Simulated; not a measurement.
# Excited configurations of Pm

Aim: excitation energies and quantum defects of the outer electron of Pm, by total-energy differences.

The numbers are computed with a radial shooting solver on a logarithmic mesh, Libxc functionals (Dirac Kohn-Sham, PBE, spin-unpolarised, spherical densities, point nucleus; open shells fill j = l - 1/2 first), except any that are marked as measured or tabulated.

**1. The system**

```
element       : promethium (Z = 61)
charge        : 0
electrons     : 61
configuration : [Xe] 4f5 6s2
```

**2. Ground configuration: [Xe] 4f5 6s2**

Input:

```text
Z 61
configuration [Xe] 4f5 6s2
relativity Dirac
functional pbe,pbe
spin unpolarised
j_filling energy
nucleus point
c 137.035999084
```

**3. The ion: [Xe] 4f5 6s1**

Input: that of step 2 with these lines changed.

```diff
@@ -1,3 +1,3 @@
 Z 61
-configuration [Xe] 4f5 6s2
+configuration [Xe] 4f5 6s1
 relativity Dirac
```

**4. Outer electron in 5d: [Xe] 4f5 6s1 5d1**

Input: that of step 3 with these lines changed.

```diff
@@ -1,3 +1,3 @@
 Z 61
-configuration [Xe] 4f5 6s1
+configuration [Xe] 4f5 6s1 5d1
 relativity Dirac
```

**5. Outer electron in 5f: [Xe] 4f5 6s1 5f1**

Input: that of step 4 with these lines changed.

```diff
@@ -1,3 +1,3 @@
 Z 61
-configuration [Xe] 4f5 6s1 5d1
+configuration [Xe] 4f5 6s1 5f1
 relativity Dirac
```

**6. Outer electron in 6p: [Xe] 4f5 6s1 6p1**

Input: that of step 5 with these lines changed.

```diff
@@ -1,3 +1,3 @@
 Z 61
-configuration [Xe] 4f5 6s1 5f1
+configuration [Xe] 4f5 6s1 6p1
 relativity Dirac
```

**7. Outer electron in 6d: [Xe] 4f5 6s1 6d1**

Input: that of step 6 with these lines changed.

```diff
@@ -1,3 +1,3 @@
 Z 61
-configuration [Xe] 4f5 6s1 6p1
+configuration [Xe] 4f5 6s1 6d1
 relativity Dirac
```

**8. Outer electron in 6f: [Xe] 4f5 6s1 6f1**

Input: that of step 7 with these lines changed.

```diff
@@ -1,3 +1,3 @@
 Z 61
-configuration [Xe] 4f5 6s1 6d1
+configuration [Xe] 4f5 6s1 6f1
 relativity Dirac
```

**9. Outer electron in 7s: [Xe] 4f5 6s1 7s1**

Input: that of step 8 with these lines changed.

```diff
@@ -1,3 +1,3 @@
 Z 61
-configuration [Xe] 4f5 6s1 6f1
+configuration [Xe] 4f5 6s1 7s1
 relativity Dirac
```

**10. Outer electron in 7p: [Xe] 4f5 6s1 7p1**

Input: that of step 9 with these lines changed.

```diff
@@ -1,3 +1,3 @@
 Z 61
-configuration [Xe] 4f5 6s1 7s1
+configuration [Xe] 4f5 6s1 7p1
 relativity Dirac
```

**11. Outer electron in 7d: [Xe] 4f5 6s1 7d1**

Input: that of step 10 with these lines changed.

```diff
@@ -1,3 +1,3 @@
 Z 61
-configuration [Xe] 4f5 6s1 7p1
+configuration [Xe] 4f5 6s1 7d1
 relativity Dirac
```

**12. Outer electron in 7f: [Xe] 4f5 6s1 7f1**

Input: that of step 11 with these lines changed.

```diff
@@ -1,3 +1,3 @@
 Z 61
-configuration [Xe] 4f5 6s1 7d1
+configuration [Xe] 4f5 6s1 7f1
 relativity Dirac
```

**Question.** What will these runs give? Wanted: for each run, outer orbital; excitation; binding; n*; quantum defect; <r>.

As calculated:

```csv
outer orbital,excitation (eV),binding (eV),n*,quantum defect,<r> (bohr)
5d,1.775,4.093,1.823,3.177,3.640
5f,4.936,0.932,3.821,1.179,16.73
6p,2.243,3.625,1.937,4.063,5.660
6d,4.376,1.493,3.019,2.981,11.47
6f,5.212,0.656,4.555,1.445,28.18
7s,3.764,2.104,2.543,4.457,10.35
7p,4.277,1.591,2.924,4.076,12.92
7d,4.933,0.935,3.815,3.185,21.18
7f,5.388,0.480,5.323,1.677,41.92
```

**Reading.** Binding is E(ion) − E, and n* = 1/√(2·binding) in atomic units. The Δ-SCF energy to the ion that was run is 5.868 eV (NIST's first ionisation energy, to the ion's ground state: 5.582 eV, measured). Mean quantum defects: d 3.11, f 1.43, p 4.07, s 4.46. They fall with l, since high-l orbitals stay out of the core. Self-interaction in the functional shifts them, so they are the method's values and not measured ones. Spin polarisation and multiplet splitting are left out, so open shells lie too high by an amount that depends on their filling.

**Sources of the measured values.**

NIST reports: ionisation energy of Pm 5.58187 eV.

Timing: 11 timed runs behind this took 0.16 to 0.29 s of wall time each (median 0.17 s), on one thread (processor not recorded).
